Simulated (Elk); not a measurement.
# NbTe (P-6m2) in Elk: further runs, part 2 of 2

Elk 11.2.3 (patched build). Earlier steps stand in the parts before.

### Step 4. Band structure, PBE

elk.in reads:

```
tasks
  0
  21

xctype
  20

rgkmax
  8.0

gmaxvr
  14.0

lmaxapw
  10

lmaxo
  10

nrmtscf
  1.5

nempty
  8

epspot
  1e-06

epsengy
  1e-05

maxscl
  120

stype
  3

swidth
  0.001837466

tforce
  .true.

plot1d
  8 80
  0.0 0.0 0.0
  0.5 0.0 0.0
  0.3333333333 0.3333333333 0.0
  0.0 0.0 0.0
  0.0 0.0 0.5
  0.5 0.0 0.5
  0.3333333333 0.3333333333 0.5
  0.0 0.0 0.5

sppath
  './'

avec
  6.99760743718 0.00000000000 0.00000000000
  -3.49880371859 6.06010580639 0.00000000000
  0.00000000000 0.00000000000 6.98104703658

atoms
  2
  'Te.in'
  1
  0.6666666667 0.3333333333 0.0000000000   0.000 0.000 0.000
  'Nb.in'
  1
  0.0000000000 0.0000000000 0.5000000000   0.000 0.000 0.000

ngridk
  8 8 7
```

Te.in reads:

```
 'Te'                                       : spsymb
 'tellurium'                                : spname
  -52.0000                                  : spzn
   232600.5708                              : spmass
  0.277350E-06    2.5000    40.9670    600    : rminsp, rmt, rmaxsp, nrmt
  17                                        : nstsp
   1   0   1   2.00000  T                   : nsp, lsp, ksp, occsp, spcore
   2   0   1   2.00000  T
   2   1   1   2.00000  T
   2   1   2   4.00000  T
   3   0   1   2.00000  T
   3   1   1   2.00000  T
   3   1   2   4.00000  T
   3   2   2   4.00000  T
   3   2   3   6.00000  T
   4   0   1   2.00000  T
   4   1   1   2.00000  T
   4   1   2   4.00000  T
   4   2   2   4.00000  F
   4   2   3   6.00000  F
   5   0   1   2.00000  F
   5   1   1   2.00000  F
   5   1   2   2.00000  F
   1                                        : apword
    0.1500   0  F                           : apwe0, apwdm, apwve
   0                                        : nlx
   5                                        : nlorb
   0   2                                    : lorbl, lorbord
    0.1500   0  F                           : lorbe0, lorbdm, lorbve
    0.1500   1  F
   1   2                                    : lorbl, lorbord
    0.1500   0  F                           : lorbe0, lorbdm, lorbve
    0.1500   1  F
   2   2                                    : lorbl, lorbord
    0.1500   0  F                           : lorbe0, lorbdm, lorbve
    0.1500   1  F
   2   2                                    : lorbl, lorbord
    0.1500   0  F                           : lorbe0, lorbdm, lorbve
   -1.5022   0  T
   0   2                                    : lorbl, lorbord
    0.1500   0  F                           : lorbe0, lorbdm, lorbve
   -0.5594   0  T
```

Nb.in reads:

```
 'Nb'                                       : spsymb
 'niobium'                                  : spname
  -41.0000                                  : spzn
   169357.9704                              : spmass
  0.312348E-06    2.5000    48.5558    600    : rminsp, rmt, rmaxsp, nrmt
  15                                        : nstsp
   1   0   1   2.00000  T                   : nsp, lsp, ksp, occsp, spcore
   2   0   1   2.00000  T
   2   1   1   2.00000  T
   2   1   2   4.00000  T
   3   0   1   2.00000  T
   3   1   1   2.00000  T
   3   1   2   4.00000  T
   3   2   2   4.00000  T
   3   2   3   6.00000  T
   4   0   1   2.00000  F
   4   1   1   2.00000  F
   4   1   2   4.00000  F
   4   2   2   3.00000  F
   4   2   3   1.00000  F
   5   0   1   1.00000  F
   1                                        : apword
    0.1500   0  F                           : apwe0, apwdm, apwve
   0                                        : nlx
   6                                        : nlorb
   0   2                                    : lorbl, lorbord
    0.1500   0  F                           : lorbe0, lorbdm, lorbve
    0.1500   1  F
   1   2                                    : lorbl, lorbord
    0.1500   0  F                           : lorbe0, lorbdm, lorbve
    0.1500   1  F
   2   2                                    : lorbl, lorbord
    0.1500   0  F                           : lorbe0, lorbdm, lorbve
    0.1500   1  F
   0   2                                    : lorbl, lorbord
    0.1500   0  F                           : lorbe0, lorbdm, lorbve
   -2.1446   0  T
   1   2                                    : lorbl, lorbord
    0.1500   0  F                           : lorbe0, lorbdm, lorbve
   -1.2440   0  T
   2   2                                    : lorbl, lorbord
    0.1500   0  F                           : lorbe0, lorbdm, lorbve
   -0.1141   0  T
```

Potentials or basis: APW+lo.

On the command line:

```
OMP_NUM_THREADS=2 elk
```

INFO.OUT:

```text
┌─────────────────────────┐
│ Elk code version 11.2.3 │
└─────────────────────────┘

All units are atomic (Hartree, Bohr, etc.)

┌─────────────────────────────────────────────────┐
│ Ground-state run starting from atomic densities │
└─────────────────────────────────────────────────┘

Lattice vectors :
   6.997607437       0.000000000       0.000000000
  -3.498803719       6.060105806       0.000000000
   0.000000000       0.000000000       6.981047037

Reciprocal lattice vectors :
  0.8979048001      0.5184055780      -0.000000000
   0.000000000       1.036811156       0.000000000
   0.000000000      -0.000000000      0.9000348048

Unit cell volume      :    296.0399663
Brillouin zone volume :   0.8378943443

Muffin-tin inner radius fraction :   0.1000000000E-01

Nuclei treated as point charges

Species : 1 (Te)
 parameters loaded from : Te.in
 name : tellurium
 nuclear charge    :   -52.00000000
 electronic charge :    52.00000000
 atomic mass :    232600.5708
 muffin-tin radius :    2.500000000
 number of radial points in muffin-tin :    897
 inner part over the whole radius :   0.9872005277E-02
 number on inner part of muffin-tin    :    645
 approximate nuclear radius :   0.8944870508E-04
 number of mesh points to nuclear radius :    338
 atomic positions (lattice), magnetic fields (Cartesian) :
  1 :   0.00000000  0.00000000  0.00000000    0.00000000  0.00000000  0.00000000

Species : 2 (Nb)
 parameters loaded from : Nb.in
 name : niobium
 nuclear charge    :   -41.00000000
 electronic charge :    41.00000000
 atomic mass :    169357.9704
 muffin-tin radius :    2.500000000
 number of radial points in muffin-tin :    897
 inner part over the whole radius :   0.9842799378E-02
 number on inner part of muffin-tin    :    643
 approximate nuclear radius :   0.8268951942E-04
 number of mesh points to nuclear radius :    330
 atomic positions (lattice), magnetic fields (Cartesian) :
  1 :   0.33333333  0.66666667  0.50000000    0.00000000  0.00000000  0.00000000

Total number of atoms per unit cell :    2
Total muffin-tin volume :    130.8996939
 ratio of muffin-tin to unit cell volume :   0.4421689934

Spin treatment :
 spin-unpolarised

Number of Bravais lattice symmetries :   24
Number of crystal symmetries         :   12
Crystal has no inversion symmetry
Complex Hermitian eigensolver will be used

k-point grid :      8     8     7
k-point offset :    0.000000000       0.000000000       0.000000000
k-point set is reduced with full crystal symmetry group
Total number of k-points :       60

Muffin-tin radius times maximum |G+k| :    8.000000000
 using average radius
Maximum |G+k| for APW functions       :    3.200000000
Maximum (1/2)|G+k|²                   :    5.120000000
Maximum |G| for potential and density :    14.00000000
Constant for pseudocharge density :    9
 order of it for each species :   16  16
 order of it for pair densities of each species (exact exchange by exxq0 0: 20) :   13  13
Radial integration step length :    1

G-vector grid sizes :     32    32    32
Number of G-vectors :    13711

Maximum angular momentum used for
 APW functions            :   10
 outer part of muffin-tin :   10
 inner part of muffin-tin :    2

Total nuclear charge    :   -93.00000000
Total core charge       :    64.00000000
Total valence charge    :    29.00000000
Total excess charge     :    0.000000000
Total electronic charge :    93.00000000

Effective Wigner radius, rₛ :   0.9125561495

Number of empty states         :     16
Total number of valence states :     31
Total number of core states    :     64

Third-order local-orbitals added for an l without core states : T
Total number of local-orbitals :     33

Exchange-correlation functional :     20     0     0
 Perdew-Burke-Ernzerhof, Phys. Rev. Lett. 77, 3865 (1996)
 gradient requirement :    1
 generalised gradient approximation (GGA)

Smearing type :    3
 Fermi-Dirac
Smearing width :   0.1837466000E-02
Effective electronic temperature (K) :    580.2258717

Mixing type :    3
 Broyden mixing, J. Phys. A: Math. Gen. 17, L317 (1984)

Kohn-Sham potential initialised from atomic data

┌──────────────────────────────┐
│ Self-consistent loop started │
└──────────────────────────────┘

┌─────────────────┐
│ Loop number : 1 │
└─────────────────┘

Energies :
 Fermi                       :     0.26618165040717
 sum of occupied eigenvalues :     -6398.4930532295
 electron kinetic            :      11138.790344958
 core electron kinetic       :      10893.115703751
 Coulomb                     :     -21461.874971128
 Coulomb potential           :     -17147.302403638
 nuclear-nuclear             :     -1169.0125517612
 electron-nuclear            :     -23463.786262324
 Madelung                    :     -12888.223769309
 xc potential                :     -389.98099455014
 exchange                    :     -290.14604217503
 correlation                 :     -4.9680358763002
 electron entropic           :    -0.48124622391751E-03
 total energy                :     -10618.199185467
[... 9 lines left out ...]
Charges :
 core                        :    64.00000000
 valence                     :    29.00000000
 interstitial                :    4.478803643
 muffin-tins (core leakage)
  species : 1 (Te)
   atom 1                    :    49.91008329     (  0.7326290953E-03)
  species : 2 (Nb)
   atom 1                    :    38.61111307     (  0.9634773050E-06)
 total in muffin-tins        :    88.52119636
 total calculated charge     :    92.99926216
 total charge                :    93.00000000
 error                       :   0.7378384354E-03

┌─────────────────┐
│ Loop number : 2 │
└─────────────────┘

Energies :
 Fermi                       :     0.26700704895784
 sum of occupied eigenvalues :     -6398.4416832914
 electron kinetic            :      11138.762209760
 core electron kinetic       :      10893.050525026
 Coulomb                     :     -21461.934721352
 Coulomb potential           :     -17147.258682470
 nuclear-nuclear             :     -1169.0125517612
 electron-nuclear            :     -23463.953370856
 Madelung                    :     -12888.305380118
 xc potential                :     -389.94521058205
 exchange                    :     -290.15073340152
 correlation                 :     -4.9680323915195
 electron entropic           :    -0.48059628292531E-03
 total energy                :     -10618.291757981
[... 9 lines left out ...]
Charges :
 core                        :    64.00000000
 valence                     :    29.00000000
 interstitial                :    4.474471453
 muffin-tins (core leakage)
  species : 1 (Te)
   atom 1                    :    49.90628709     (  0.7323765347E-03)
  species : 2 (Nb)
   atom 1                    :    38.61924145     (  0.9603060889E-06)
 total in muffin-tins        :    88.52552855
 total calculated charge     :    92.99926241
 total charge                :    93.00000000
 error                       :   0.7375882054E-03

RMS change in Kohn-Sham potential (target) :   0.1013231029     (  0.1000000000E-05)
Absolute change in total energy (target)   :   0.9257251444E-01 (  0.1000000000E-04)

[... 15 loops left out; their totals and residuals stand in TOTENERGY.OUT and RMSDVS.OUT ...]

┌──────────────────┐
│ Loop number : 18 │
└──────────────────┘

Energies :
 Fermi                       :     0.40030967468837
 sum of occupied eigenvalues :     -6387.3319744204
 electron kinetic            :      11141.952323494
 core electron kinetic       :      10892.502647532
 Coulomb                     :     -21464.010293047
 Coulomb potential           :     -17144.014917376
 nuclear-nuclear             :     -1169.0125517612
 electron-nuclear            :     -23471.394118694
 Madelung                    :     -12892.002834359
 xc potential                :     -385.26938053871
 exchange                    :     -290.36498377086
 correlation                 :     -4.9668247688647
 electron entropic           :    -0.42017807930901E-03
 total energy                :     -10617.390198271
[... 9 lines left out ...]
Charges :
 core                        :    64.00000000
 valence                     :    29.00000000
 interstitial                :    4.234620383
 muffin-tins (core leakage)
  species : 1 (Te)
   atom 1                    :    49.83348260     (  0.7063903652E-03)
  species : 2 (Nb)
   atom 1                    :    38.93189701     (  0.8622960053E-06)
 total in muffin-tins        :    88.76537962
 total calculated charge     :    92.99928847
 total charge                :    93.00000000
 error                       :   0.7115347253E-03

RMS change in Kohn-Sham potential (target) :   0.4646241092E-08 (  0.1000000000E-05)
Absolute change in total energy (target)   :   0.3791246854E-05 (  0.1000000000E-04)

Convergence targets achieved

┌──────────────────┐
│ Loop number : 19 │
└──────────────────┘

Energies :
 Fermi                       :     0.40030967494787
 sum of occupied eigenvalues :     -6387.3319743987
 electron kinetic            :      11141.952323544
 core electron kinetic       :      10892.502647590
 Coulomb                     :     -21464.010293064
 Coulomb potential           :     -17144.014917398
 nuclear-nuclear             :     -1169.0125517612
 electron-nuclear            :     -23471.394118714
 Madelung                    :     -12892.002834365
 xc potential                :     -385.26938054504
 exchange                    :     -290.36498377118
 correlation                 :     -4.9668247689563
 electron entropic           :    -0.42017807899975E-03
 total energy                :     -10617.390198238
[... 9 lines left out ...]
Charges :
 core                        :    64.00000000
 valence                     :    29.00000000
 interstitial                :    4.234620387
 muffin-tins (core leakage)
  species : 1 (Te)
   atom 1                    :    49.83348260     (  0.7063903649E-03)
  species : 2 (Nb)
   atom 1                    :    38.93189701     (  0.8622965240E-06)
 total in muffin-tins        :    88.76537961
 total calculated charge     :    92.99928847
 total charge                :    93.00000000
 error                       :   0.7115347257E-03

┌──────────────────────────────┐
│ Self-consistent loop stopped │
└──────────────────────────────┘

Warning : core states of species 1 leak from the muffin-tin :   0.7063903649E-03

Wrote STATE.OUT

Warning : forces can be off the total's slope at a low rgkmax or by a GGA

Forces :
 species :    1 (Te)
  atom :    1
   Hellmann-Feynman          :     0.00000000    0.00000000    0.00000000
   IBS                       :    -0.00000000   -0.00000000    0.00000000
   total force               :     0.00000000   -0.00000000    0.00000000
   total magnitude           :     0.00000000
 species :    2 (Nb)
  atom :    1
   Hellmann-Feynman          :     0.00000000   -0.00000000    0.00000000
   IBS                       :    -0.00000000    0.00000000    0.00000000
   total force               :    -0.00000000    0.00000000    0.00000000
   total magnitude           :     0.00000000
```

What came out:

```
Free energy                          : -288913.9056 eV
Band gap along the path              : none (metal or under the smearing width)
Density of states at the Fermi level : 1.39 states/eV per cell
```

Levels at the corners of the path, in eV from the Fermi level:
```csv
point,band 12,band 13,band 14,band 15,band 16,band 17,band 18,band 19
Γ,-3.16,-3.01,-2.36,0.13,0.13,2.44,2.44,2.85
M,-3.85,-2.65,-2.62,-0.20,1.23,1.49,3.02,3.83
K,-5.45,-3.78,-0.96,-0.13,0.19,0.40,4.63,6.51
Γ,-3.16,-3.01,-2.36,0.13,0.13,2.44,2.44,2.85
A,-2.63,-2.63,-0.98,-0.98,0.66,1.64,1.64,5.33
L,-5.90,-4.26,-1.38,1.15,1.25,1.80,2.79,4.46
H,-5.77,-4.49,-1.12,1.12,1.67,2.11,2.78,3.36
A,-2.63,-2.63,-0.98,-0.98,0.66,1.64,1.64,5.33
```

Caveat: spin-orbit coupling is left out, which moves the levels of the heavy elements; some core charge leaks from the spheres.

### Step 5. Band structure, TB-mBJ

elk.in, as its differences from that of step 4:

```diff
@@ -5,3 +5,3 @@
 xctype
-  20
+  100 208 12
 
@@ -25,5 +25,2 @@
 
-epspot
-  1e-06
-
 epsengy
@@ -40,3 +37,9 @@
 
-tforce
+mixtype
+  1
+
+beta0
+  0.15
+
+metagga
   .true.
```

Te.in is that of step 4.

Nb.in is that of step 4.

On the command line:

```
OMP_NUM_THREADS=2 elk
```

Hardware: 2 threads of Arm Neoverse V1, shared host.

Results (log left out):

```
Band gap along the path              : none (metal or under the smearing width)
Density of states at the Fermi level : 1.26 states/eV per cell
```

Levels at the corners of the path, in eV from the Fermi level:
| point | band 11 | band 12 | band 13 | band 14 | band 15 | band 16 | band 17 | band 18 | band 19 | band 20 |
| --- | --- | --- | --- | --- | --- | --- | --- | --- | --- | --- |
| Γ | -3.17 | -3.17 | -2.83 | -2.41 | 0.07 | 0.07 | 2.43 | 2.43 | 3.17 | 6.24 |
| M | -7.12 | -3.90 | -2.65 | -2.51 | -0.26 | 1.23 | 1.53 | 2.99 | 4.08 | 6.00 |
| K | -6.42 | -5.40 | -3.85 | -0.98 | -0.13 | 0.31 | 0.46 | 4.50 | 6.66 | 7.88 |
| Γ | -3.17 | -3.17 | -2.83 | -2.41 | 0.07 | 0.07 | 2.43 | 2.43 | 3.17 | 6.24 |
| A | -7.43 | -2.70 | -2.70 | -0.94 | -0.94 | 0.74 | 1.62 | 1.62 | 5.57 | 6.38 |
| L | -5.93 | -5.87 | -4.30 | -1.25 | 1.13 | 1.32 | 1.82 | 2.98 | 4.32 | 4.66 |
| H | -6.24 | -5.73 | -4.48 | -1.02 | 1.19 | 1.63 | 2.42 | 2.75 | 3.39 | 3.66 |
| A | -7.43 | -2.70 | -2.70 | -0.94 | -0.94 | 0.74 | 1.62 | 1.62 | 5.57 | 6.38 |

Caveat: this is a model potential without an energy functional, so only levels have meaning; spin-orbit coupling is left out, which moves the levels of the heavy elements; some core charge leaks from the spheres.
